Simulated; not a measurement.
# Pt2C: one candidate of a structure search, part 2 of 3

Aim: relax a trial structure of Pt2C and see where it ends.

DFT PBE, scalar-relativistic, plane waves, PAW. The steps go on from the part before.

## 3. A loose first relaxation

The input, input.yaml:

```yaml
crystal:
  lattice:
    - [-4.2022, 4.2022, 4.2022]
    - [4.2022, -4.2022, 4.2022]
    - [4.2022, 4.2022, -4.2022]
  atoms:
    - { symbol: Pt, position: [0.5, 0.75, 0.25] }
    - { symbol: Pt, position: [0.5, 0.25, 0.75] }
    - { symbol: Pt, position: [0.25, 0.75, 0.5] }
    - { symbol: Pt, position: [0.75, 0.25, 0.5] }
    - { symbol: Pt, position: [0.25, 0.5, 0.75] }
    - { symbol: Pt, position: [0.75, 0.5, 0.25] }
    - { symbol: C, position: [0.5, 0.0, 0.5] }
    - { symbol: C, position: [0.5, 0.5, 0.0] }
    - { symbol: C, position: [0.0, 0.5, 0.5] }
basis:
  ecutwfc: 420
kpoints:
  mp_grid: { grid: [4, 4, 4] }
hamiltonian:
  xc: pbe
scf:
  occupations: { method: gaussian, width: 0.1 }
  lower_state_search: "off"
output:
  forces: true
  stress: true
  eigenvalues: true
relax:
  adjacent_minimum: "off"
  f_tol: 0.04
  max_steps: 70
  cell: { stress_tol: 0.4 }
```

Started as:

```sh
$ dft run input.yaml --threads 1 --pin off --max-ram 2560MiB --backend cpu --events-out ev --progress --plain --runs-dir out
```

Log:

```text
Warning: RAYON_NUM_THREADS=1 ignored (pool sized by the plan → 1); use --threads N
Engine: dft, x86_64-unknown-linux-gnu
Pseudopotentials: kind: paw
Pseudopotential: Pt, paw, valence charge 18, recommended cutoff 420 eV (normal), Pt.paw
Pseudopotential: C, paw, valence charge 4, recommended cutoff 420 eV (normal), C.paw
Functional definition: PBE
  parameter kappa = 0.804
  parameter beta = 0.06672455060314922
  exchange = pbe_x(kappa = kappa, mu = beta*pi^2/3)
  correlation = pbe_c(beta = beta)
Crystal: 9 atoms, lattice volume = 296.818 Å³
Basis set: ecut = 420 eV, 5775 PW (Γ), exchange–correlation on 100×100×100 points (8 copies of the dense FFT grid, shifted against one another)
Bands: 72, of which v1, the nominal top of the filled ones, is band 60 counted from 1 (59 counted from 0)
Symmetry: 48 space group operations
Space group: Im-3m (ITA 229), of the structure as read, at distance tolerance 6.7e-5 Å
k-points: 8 of 64
Non-local potential: Pt, projectors of the file, l = 0: 3, l = 1: 2, l = 2: 2, l = 3: 1
Non-local potential: C, projectors of the file, l = 0: 2, l = 1: 2, l = 2: 1
PAW form: soft (Blöchl's): semilocal exchange-correlation on the pseudo side does not see the compensation charge
PAW one-centre angular grid: Pt, 590 points (default); XC on 64 Gauss nodes
PAW one-centre angular grid: C, 110 points (default); XC on 64 Gauss nodes
Initial density: superposition of atomic densities (neutral atoms: chi_scale 0, normalization atom), corrected by the library's trained network
Initial wavefunctions: pseudopotential atomic-orbital guess
Functional: x = pbe(κ = 0.804, μ = 0.2195149727645171), c = pbe(β = 0.06672455060314922)
SCF iter   1: F=—  HF=-75879.334040 eV  |F-HF|=—  |Δ(HF+E_count)|=         —  Δρ=4.90e-3  dr2=6.71e-2  ethr=1.77e-3  ⟨swp⟩=5.9  Hψ=2058  notcnv=0  defer=4
preconditioner: auto → LDOS  [insulator: Δε(μ)=0.157 eV  Ē_g=6.191 eV  σ=0.100 eV  W_gap=0.57  n_scr=54 (ndim 8)  ℏωp=18.3 eV  f_vac=0.375  D(μ)=4.23/eV (n_scr^D=18)  ε∞_Penn≈9.7  β→1.0]
SCF iter   2: F=—  HF=-75879.371025 eV  |F-HF|=—  |Δ(HF+E_count)|=   3.70e-2  Δρ=3.34e-3  dr2=4.42e-2  ethr=5.59e-5  ⟨swp⟩=2.0  Hψ=1012  notcnv=0  defer=28
SCF iter   3: F=—  HF=-75879.363925 eV  |F-HF|=—  |Δ(HF+E_count)|=   7.10e-3  Δρ=8.50e-4  dr2=2.59e-3  ethr=3.69e-5  ⟨swp⟩=2.0  Hψ=828  notcnv=0  defer=28
SCF iter   4: F=—  HF=-75879.363505 eV  |F-HF|=—  |Δ(HF+E_count)|=   4.20e-4  Δρ=9.80e-5  dr2=3.69e-5  ethr=2.16e-6  ⟨swp⟩=2.0  Hψ=790  notcnv=0  defer=28
SCF iter   5: F=—  HF=-75879.363149 eV  |F-HF|=—  |Δ(HF+E_count)|=   3.56e-4  Δρ=2.64e-5  dr2=2.38e-6  ethr=3.08e-8  ⟨swp⟩=2.0  Hψ=818  notcnv=0  defer=28
SCF iter   6: F=-75879.363149 eV  HF=-75879.363149 eV  |F-HF|=5.00e-8  |Δ(HF+E_count)|=   2.77e-7  Δρ=3.88e-6  dr2=3.18e-8  ethr=8.33e-11  ⟨swp⟩=10.4  Hψ=2721  notcnv=0
SCF 1 converged in 6 iterations: F = -75879.363149 eV  dr2 = 3.18e-8
relax step   1: F+E_penalty+E_count = -75879.36314912 eV  Δ(F+E_penalty+E_count) = +0.000e0 eV  max|allowed force component| = 2.191e-17 eV/Å  Δτ_max = 0.0000 Å  P = -12.131 GPa  Ω = 296.818 Å³  (6 SCF iters, dr2 threshold 1.00e-7 eV, accepted)
Crystal: 9 atoms, lattice volume = 255.490 Å³
Basis set: ecut = 420 eV, 5017 PW (Γ), exchange–correlation on 100×100×100 points (8 copies of the dense FFT grid, shifted against one another)
Initial density: handed on by an earlier stage of this run
Initial wavefunctions: those handed on with the density
iter 1 solved again at ethr=1.41e-3 eV; its pass at ethr=3.10e-3 eV (dr2=1.69e0 eV) is discarded
SCF iter   1: F=—  HF=-75881.995499 eV  |F-HF|=—  |Δ(HF+E_count)|=         —  Δρ=2.20e-2  dr2=1.70e0  ethr=1.41e-3  ⟨swp⟩=1.8  Hψ=2757  notcnv=0
preconditioner: auto → LDOS  [insulator: Δε(μ)=0.107 eV  Ē_g=6.969 eV  σ=0.100 eV  W_gap=0.52  n_scr=54 (ndim 8)  ℏωp=19.7 eV  f_vac=0.345  D(μ)=3.51/eV (n_scr^D=18)  ε∞_Penn≈9.0  β→1.0]
SCF iter   2: F=—  HF=-75881.841350 eV  |F-HF|=—  |Δ(HF+E_count)|=   1.54e-1  Δρ=1.71e-2  dr2=9.61e-1  ethr=1.41e-3  ⟨swp⟩=3.0  Hψ=1006  notcnv=0
SCF iter   3: F=—  HF=-75881.660924 eV  |F-HF|=—  |Δ(HF+E_count)|=   1.80e-1  Δρ=1.85e-3  dr2=9.03e-3  ethr=8.01e-4  ⟨swp⟩=2.0  Hψ=983  notcnv=0  defer=41
SCF iter   4: F=—  HF=-75881.658319 eV  |F-HF|=—  |Δ(HF+E_count)|=   2.61e-3  Δρ=4.28e-4  dr2=2.24e-4  ethr=7.53e-6  ⟨swp⟩=2.4  Hψ=1022  notcnv=0  defer=41
SCF iter   5: F=—  HF=-75881.658020 eV  |F-HF|=—  |Δ(HF+E_count)|=   2.99e-4  Δρ=6.56e-5  dr2=3.70e-6  ethr=1.87e-7  ⟨swp⟩=2.0  Hψ=831  notcnv=0  defer=41
SCF iter   6: F=-75881.658024 eV  HF=-75881.658024 eV  |F-HF|=4.63e-8  |Δ(HF+E_count)|=   4.26e-6  Δρ=6.19e-6  dr2=3.42e-8  ethr=7.50e-10  ⟨swp⟩=11.1  Hψ=2547  notcnv=0
SCF 2 converged in 6 iterations: F = -75881.658024 eV  dr2 = 3.42e-8
relax step   2: F+E_penalty+E_count = -75881.65802441 eV  Δ(F+E_penalty+E_count) = -2.295e0 eV  max|allowed force component| = 2.541e-17 eV/Å  Δτ_max = 0.0000 Å  P = -4.065 GPa  Ω = 255.490 Å³  energy of the carried Pulay correction = +2.333e-2 eV  (6 SCF iters, dr2 threshold 9.00e-7 eV, accepted)
Crystal: 9 atoms, lattice volume = 238.772 Å³
Basis set: ecut = 420 eV, 4729 PW (Γ), exchange–correlation on 100×100×100 points (8 copies of the dense FFT grid, shifted against one another)
iter 1 solved again at ethr=2.92e-4 eV; its pass at ethr=3.10e-3 eV (dr2=3.51e-1 eV) is discarded
SCF iter   1: F=—  HF=-75881.858842 eV  |F-HF|=—  |Δ(HF+E_count)|=         —  Δρ=1.09e-2  dr2=3.79e-1  ethr=2.92e-4  ⟨swp⟩=2.0  Hψ=2340  notcnv=0
preconditioner: auto → LDOS  [insulator: Δε(μ)=0.190 eV  Ē_g=7.408 eV  σ=0.100 eV  W_gap=0.75  n_scr=54 (ndim 8)  ℏωp=20.4 eV  f_vac=0.331  D(μ)=2.90/eV (n_scr^D=12)  ε∞_Penn≈8.6  β→1.0]
SCF iter   2: F=—  HF=-75881.815138 eV  |F-HF|=—  |Δ(HF+E_count)|=   4.37e-2  Δρ=7.69e-3  dr2=1.81e-1  ethr=2.92e-4  ⟨swp⟩=2.1  Hψ=961  notcnv=0
SCF iter   3: F=—  HF=-75881.779715 eV  |F-HF|=—  |Δ(HF+E_count)|=   3.54e-2  Δρ=1.02e-3  dr2=2.72e-3  ethr=1.51e-4  ⟨swp⟩=2.0  Hψ=993  notcnv=0  defer=28
SCF iter   4: F=—  HF=-75881.779012 eV  |F-HF|=—  |Δ(HF+E_count)|=   7.02e-4  Δρ=2.01e-4  dr2=3.99e-5  ethr=2.26e-6  ⟨swp⟩=2.0  Hψ=821  notcnv=0  defer=28
SCF iter   5: F=—  HF=-75881.778663 eV  |F-HF|=—  |Δ(HF+E_count)|=   3.50e-4  Δρ=2.83e-5  dr2=5.26e-7  ethr=7.50e-10  ⟨swp⟩=9.0  Hψ=2955  notcnv=0
SCF iter   6: F=-75881.778663 eV  HF=-75881.778663 eV  |F-HF|=7.45e-9  |Δ(HF+E_count)|=   7.79e-7  Δρ=2.43e-6  dr2=5.37e-9  ethr=4.39e-10  ⟨swp⟩=3.2  Hψ=2056  notcnv=0
SCF 3 converged in 6 iterations: F = -75881.778663 eV  dr2 = 5.37e-9
relax step   3: F+E_penalty+E_count = -75881.77866341 eV  Δ(F+E_penalty+E_count) = -1.206e-1 eV  max|allowed force component| = 2.769e-17 eV/Å  Δτ_max = 0.0000 Å  P = +2.380 GPa  Ω = 238.772 Å³  energy of the carried Pulay correction = +3.380e-2 eV  (6 SCF iters, dr2 threshold 9.00e-7 eV, accepted)
Crystal: 9 atoms, lattice volume = 244.683 Å³
Basis set: ecut = 420 eV, 4753 PW (Γ), exchange–correlation on 100×100×100 points (8 copies of the dense FFT grid, shifted against one another)
iter 1 solved again at ethr=4.25e-5 eV; its pass at ethr=3.10e-3 eV (dr2=5.10e-2 eV) is discarded
SCF iter   1: F=—  HF=-75881.826116 eV  |F-HF|=—  |Δ(HF+E_count)|=         —  Δρ=4.08e-3  dr2=5.60e-2  ethr=4.25e-5  ⟨swp⟩=1.0  Hψ=2289  notcnv=0
preconditioner: auto → LDOS  [insulator: Δε(μ)=0.221 eV  Ē_g=7.296 eV  σ=0.100 eV  W_gap=0.66  n_scr=54 (ndim 8)  ℏωp=20.1 eV  f_vac=0.337  D(μ)=2.72/eV (n_scr^D=12)  ε∞_Penn≈8.6  β→1.0]
SCF iter   2: F=—  HF=-75881.829441 eV  |F-HF|=—  |Δ(HF+E_count)|=   3.33e-3  Δρ=4.63e-3  dr2=7.40e-2  ethr=4.25e-5  ⟨swp⟩=2.0  Hψ=957  notcnv=0
SCF iter   3: F=—  HF=-75881.814514 eV  |F-HF|=—  |Δ(HF+E_count)|=   1.49e-2  Δρ=5.10e-4  dr2=8.35e-4  ethr=4.25e-5  ⟨swp⟩=2.0  Hψ=837  notcnv=0
SCF iter   4: F=—  HF=-75881.814055 eV  |F-HF|=—  |Δ(HF+E_count)|=   4.59e-4  Δρ=6.64e-5  dr2=6.76e-6  ethr=6.96e-7  ⟨swp⟩=2.0  Hψ=865  notcnv=0
SCF iter   5: F=-75881.814055 eV  HF=-75881.814055 eV  |F-HF|=2.82e-8  |Δ(HF+E_count)|=   4.95e-7  Δρ=9.02e-6  dr2=8.41e-8  ethr=7.50e-10  ⟨swp⟩=8.4  Hψ=2722  notcnv=0
SCF 4 converged in 5 iterations: F = -75881.814055 eV  dr2 = 8.41e-8
relax step   4: F+E_penalty+E_count = -75881.81405515 eV  Δ(F+E_penalty+E_count) = -3.539e-2 eV  max|allowed force component| = 2.798e-17 eV/Å  Δτ_max = 0.0000 Å  P = -0.197 GPa  Ω = 244.683 Å³  energy of the carried Pulay correction = +3.002e-2 eV  (5 SCF iters, dr2 threshold 9.00e-7 eV, accepted)
Basis set: ecut = 420 eV, 4753 PW (Γ), exchange–correlation on 96×96×96 points (8 copies of the dense FFT grid, shifted against one another)
Initial wavefunctions: pseudopotential atomic-orbital guess (no wavefunctions were taken with the density)
iter 1 solved again at ethr=3.77e-7 eV; its pass at ethr=3.10e-3 eV (dr2=4.53e-4 eV) is discarded
SCF iter   1: F=—  HF=-75881.794830 eV  |F-HF|=—  |Δ(HF+E_count)|=         —  Δρ=4.74e-4  dr2=8.57e-5  ethr=3.77e-7  ⟨swp⟩=3.6  Hψ=3604  notcnv=0
preconditioner: auto → LDOS  [insulator: Δε(μ)=0.211 eV  Ē_g=7.286 eV  σ=0.100 eV  W_gap=0.67  n_scr=54 (ndim 8)  ℏωp=20.1 eV  f_vac=0.338  D(μ)=2.82/eV (n_scr^D=12)  ε∞_Penn≈8.6  β→1.0]
SCF iter   2: F=—  HF=-75881.794884 eV  |F-HF|=—  |Δ(HF+E_count)|=   5.41e-5  Δρ=1.01e-4  dr2=2.09e-5  ethr=7.14e-8  ⟨swp⟩=2.0  Hψ=1057  notcnv=0
SCF iter   3: F=—  HF=-75881.794877 eV  |F-HF|=—  |Δ(HF+E_count)|=   7.34e-6  Δρ=4.87e-5  dr2=7.37e-6  ethr=1.74e-8  ⟨swp⟩=2.0  Hψ=967  notcnv=0
SCF iter   4: F=—  HF=-75881.794542 eV  |F-HF|=—  |Δ(HF+E_count)|=   3.35e-4  Δρ=1.09e-5  dr2=3.54e-7  ethr=6.14e-9  ⟨swp⟩=2.0  Hψ=768  notcnv=0
SCF iter   5: F=—  HF=-75881.794542 eV  |F-HF|=—  |Δ(HF+E_count)|=   7.25e-8  Δρ=1.85e-6  dr2=9.26e-9  ethr=2.95e-10  ⟨swp⟩=2.0  Hψ=843  notcnv=0
SCF iter   6: F=-75881.794542 eV  HF=-75881.794542 eV  |F-HF|=8.73e-11  |Δ(HF+E_count)|=   1.89e-9  Δρ=1.99e-7  dr2=9.70e-11  ethr=4.80e-12  ⟨swp⟩=6.2  Hψ=2037  notcnv=0
SCF 5 converged in 6 iterations: F = -75881.794542 eV  dr2 = 9.70e-11
relax step   5: F+E_penalty+E_count = -75881.79454179 eV  Δ(F+E_penalty+E_count) = +1.951e-2 eV  max|allowed force component| = 2.348e-17 eV/Å  Δτ_max = 0.0000 Å  P = -0.262 GPa  Ω = 244.683 Å³  stress off target by 2.62e-1 GPa  SCF on the basis re-selected at this cell (its energy is not comparable with the rows above)  (6 SCF iters)
basis re-selected at this cell: Δ(F+E_penalty+E_count) = +1.951e-2 eV, ΔP = -0.066 GPa vs the last step (what re-selecting the basis moved, of the pressure what is left beyond the Pulay correction that the steps carried, after the strain that the cell walked since its last selection, with what the two solves' SCF thresholds leave and, on support functions, any second-order correction that the steps lacked; it is no measure of the basis error at this ecutwfc). The dense FFT grid was sized anew with the basis: this SCF ran on 48×48×48 points, the steps before it on 50×50×50, so part of this shift can come from that change (see relax.cell in the input reference). This SCF's stress stands 2.62e-1 GPa from its target on what of the cell is left free (relax.cell.stress_tol is 4.00e-1 GPa) and its largest allowed force component is 2.35e-17 eV/Å (relax.f_tol is 4.00e-2 eV/Å): within both
SCF converged after 6 iterations
Free energy (F): -75881.794542 eV
Harris-Foulkes:  -75881.794542 eV  (|F-HF|=8.73e-11)
Internal energy: -75881.780415 eV  (E = F + TS)
E sigma→0 (E₀):  -75881.787478 eV
Entropy (-TS):   -0.014127 eV (-1.570 meV/atom)
Fermi energy:    6.277663 eV
--- Per-component energies (eV) ---
  E_band       = -2584.876337
  E_kinetic    = 4075.491954
  E_local      = -21717.431746  (includes V_loc(G=0)·N_el)
  E_nonlocal   = 1281.115964
  E_hartree    = 8753.486717
  E_xc         = -1703.691523
  E_vxc        = -1979.653958  (∫ρ·V_xc dr)
  E_paw        = -57020.913095  (= ΣΔE_a)
  E_vpaw       = -1751.372267  (= ΣTr[D̂ρ^β])
  E_aug_tail   = 0.001293  (compensation charges beyond the density's cutoff)
  E_ewald      = -9549.839979
  E_smearing   = -0.014127  (= −TS)
  E_closure    = 0.000000  (closes the sum)
  Σ components = -75881.794542   (vs F -75881.794542, Δ=0.00e0)
--- Forces (eV/Å), atoms counted from 1 ---
  atom   1  Pt    -0.00000000    -0.00000000    -0.00000000
  atom   2  Pt     0.00000000     0.00000000    -0.00000000
  atom   3  Pt    -0.00000000     0.00000000     0.00000000
  atom   4  Pt    -0.00000000    -0.00000000     0.00000000
  atom   5  Pt    -0.00000000     0.00000000     0.00000000
  atom   6  Pt     0.00000000    -0.00000000    -0.00000000
  atom   7  C      0.00000000     0.00000000     0.00000000
  atom   8  C      0.00000000     0.00000000    -0.00000000
  atom   9  C     -0.00000000    -0.00000000     0.00000000
  max |Σ_I F_I| component: 1.07e-17 eV/Å
--- Stress (GPa, compression-positive) ---
       -0.262446       0.000000       0.000000
       -0.000000      -0.262446       0.000000
        0.000000       0.000000      -0.262446
  P = ⅓ Tr σ = -0.2624 GPa (-2.624 kbar)
--- Band table (eV; the first three rows and the last of 8) ---
  k-point 0: bands = ["-91.8591", "-91.8483", "-91.8483", "-91.8483", "-91.8428", "-91.8428", "-46.7774", "-46.7774", "-46.7087", "-46.7087", "-46.7087", "-46.5510", "-45.8482", "-45.8482", "-45.8482", "-45.7882", "-45.7882", "-45.7882", "-45.7735", "-45.7735", "-45.7735", "-45.7195", "-45.7195", "-45.7195", "-7.3770", "-4.9199", "-4.9199", "-1.7298", "-1.7298", "-1.7298", "0.7879", "0.7879", "0.7879", "2.0119", "2.0119", "2.0119", "2.3186", "3.3641", "3.3641", "3.4842", "3.4842", "3.4842", "3.8813", "3.8813", "3.9764", "3.9764", "3.9764", "4.3056", "4.3056", "4.3056", "4.5790", "4.5790", "4.5790", "4.9141", "4.9141", "4.9141", "5.2249", "5.2249", "5.7424", "5.8901", "6.6288", "6.6288", "6.6288", "9.2769", "9.2769", "9.2769", "10.0481", "10.0481", "10.0481", "12.1166", "12.2556", "12.2556"]
  k-point 1: bands = ["-91.8581", "-91.8507", "-91.8483", "-91.8482", "-91.8428", "-91.8414", "-46.7968", "-46.7788", "-46.7087", "-46.7071", "-46.6736", "-46.5668", "-45.8512", "-45.8492", "-45.8457", "-45.7864", "-45.7856", "-45.7826", "-45.7789", "-45.7760", "-45.7753", "-45.7220", "-45.7187", "-45.7165", "-7.1670", "-5.4805", "-5.0408", "-1.7413", "-1.2028", "-0.9611", "0.6727", "0.7488", "0.8774", "1.9243", "1.9246", "2.1181", "2.4866", "2.8833", "3.2772", "3.3067", "3.3706", "3.4418", "3.5223", "3.5491", "3.6400", "3.8383", "3.9413", "4.1024", "4.1067", "4.3306", "4.3451", "4.4557", "4.5784", "5.0170", "5.1897", "5.3512", "5.7055", "5.7516", "5.7860", "6.0523", "6.3681", "6.6138", "6.7246", "8.4436", "8.5835", "9.3013", "10.4564", "10.7297", "10.7484", "12.1623", "12.4413", "12.7039"]
  k-point 2: bands = ["-91.8560", "-91.8537", "-91.8483", "-91.8482", "-91.8428", "-91.8405", "-46.8096", "-46.7802", "-46.7086", "-46.7056", "-46.6305", "-46.5974", "-45.8540", "-45.8501", "-45.8430", "-45.7843", "-45.7825", "-45.7807", "-45.7806", "-45.7794", "-45.7771", "-45.7249", "-45.7178", "-45.7139", "-6.7688", "-6.1434", "-5.1458", "-1.7525", "-0.3537", "0.1204", "0.4079", "0.4477", "0.9922", "1.4924", "1.8065", "1.9924", "2.2493", "2.7888", "3.0214", "3.2186", "3.2507", "3.2619", "3.4633", "3.5055", "3.5296", "3.5413", "3.9733", "4.0026", "4.1050", "4.2927", "4.3644", "4.4870", "4.7770", "5.1344", "5.1913", "5.4805", "5.5722", "5.6727", "6.0998", "6.3109", "6.6556", "6.7589", "6.8904", "7.5312", "8.1247", "9.3116", "10.6024", "10.9259", "11.7516", "12.5358", "13.2023", "13.4509"]
  k-point 7: bands = ["-91.8537", "-91.8537", "-91.8483", "-91.8483", "-91.8483", "-91.8373", "-46.8516", "-46.7086", "-46.7086", "-46.7086", "-46.6271", "-46.6271", "-45.8481", "-45.8481", "-45.8481", "-45.7955", "-45.7955", "-45.7955", "-45.7664", "-45.7664", "-45.7664", "-45.7196", "-45.7196", "-45.7196", "-6.6542", "-6.6542", "-3.7856", "-1.8241", "-1.8241", "-1.8241", "1.7791", "1.7791", "1.7791", "2.0364", "2.0364", "2.0364", "2.0943", "2.0943", "2.0943", "3.0465", "3.1510", "3.1783", "3.1783", "3.8472", "3.8472", "3.8472", "4.0078", "4.0078", "4.0078", "4.4403", "4.4403", "4.4403", "4.6071", "5.1174", "5.1174", "5.5530", "5.5530", "5.5530", "5.5534", "5.5534", "7.1705", "7.1705", "7.1705", "9.1769", "9.1769", "9.1769", "10.5714", "10.5714", "10.5714", "11.8292", "12.4877", "12.4877"]
--- Relaxed structure (4 steps of the walk, 4 accepted, 1 SCFs on fresh bases) ---
  F+E_penalty+E_count = -75881.79454179 eV   max|allowed force component| = 2.348e-17 eV/Å   (the final SCF, on the basis selected at the relaxed cell)
  cell:  # Å, volume = 244.6833 Å³
    - [-3.9401683170926134, 3.9401683170926134, 3.9401683170926134]
    - [3.9401683170926134, -3.9401683170926134, 3.9401683170926134]
    - [3.9401683170926134, 3.9401683170926134, -3.9401683170926134]
  atoms:
    - { symbol: Pt, position: [0.5, 0.75, 0.24999999999999997] }
    - { symbol: Pt, position: [0.5, 0.24999999999999994, 0.75] }
    - { symbol: Pt, position: [0.25000000000000006, 0.7499999999999999, 0.49999999999999994] }
    - { symbol: Pt, position: [0.7499999999999999, 0.25000000000000006, 0.49999999999999994] }
    - { symbol: Pt, position: [0.24999999999999994, 0.5, 0.75] }
    - { symbol: Pt, position: [0.75, 0.5, 0.24999999999999997] }
    - { symbol: C, position: [0.5, -1.4338984795356865e-33, 0.5] }
    - { symbol: C, position: [0.5, 0.5, -1.6605751831160774e-33] }
    - { symbol: C, position: [6.278709159253099e-34, 0.5, 0.5] }
```

Wall time 87 s (1 thread of Intel Xeon at 2.50GHz (Skylake/Cascade Lake), shared host); peak memory 0.58 GiB.

Relaxation path:

| step | E - E(step 1) (eV/cell) | largest force component (eV/Å) | pressure (GPa) | volume (Å³) |
| --- | --- | --- | --- | --- |
| 1 | 0.0000 | 0.0000 | -12.13 | 296.82 |
| 2 | -2.2949 | 0.0000 | -4.07 | 255.49 |
| 3 | -2.4155 | 0.0000 | 2.38 | 238.77 |
| 4 | -2.4509 | 0.0000 | -0.20 | 244.68 |
| 5 | -2.4314 | 0.0000 | -0.26 | 244.68 |

Step 1 is the start. Step 5 repeats the geometry before it on a plane-wave basis chosen anew for that cell, so its energy need not be comparable with the rows above.

Lengths and angles in the start's conventional setting:

|  | before | after | change |
| --- | --- | --- | --- |
| a (Å) | 8.404 | 7.880 | -6.2 % |
| b (Å) | 8.404 | 7.880 | -6.2 % |
| c (Å) | 8.404 | 7.880 | -6.2 % |
| volume (Å³/atom) | 32.98 | 27.19 | -17.6 % |
| shortest distance (Å) | 2.101 | 1.970 | -6.2 % |
| space group (0.01 Å) | Im-3m | Im-3m | same |

The run keeps the 48 symmetry operations of the start, so it could not have lowered the symmetry.

[end of part 2 of 3]
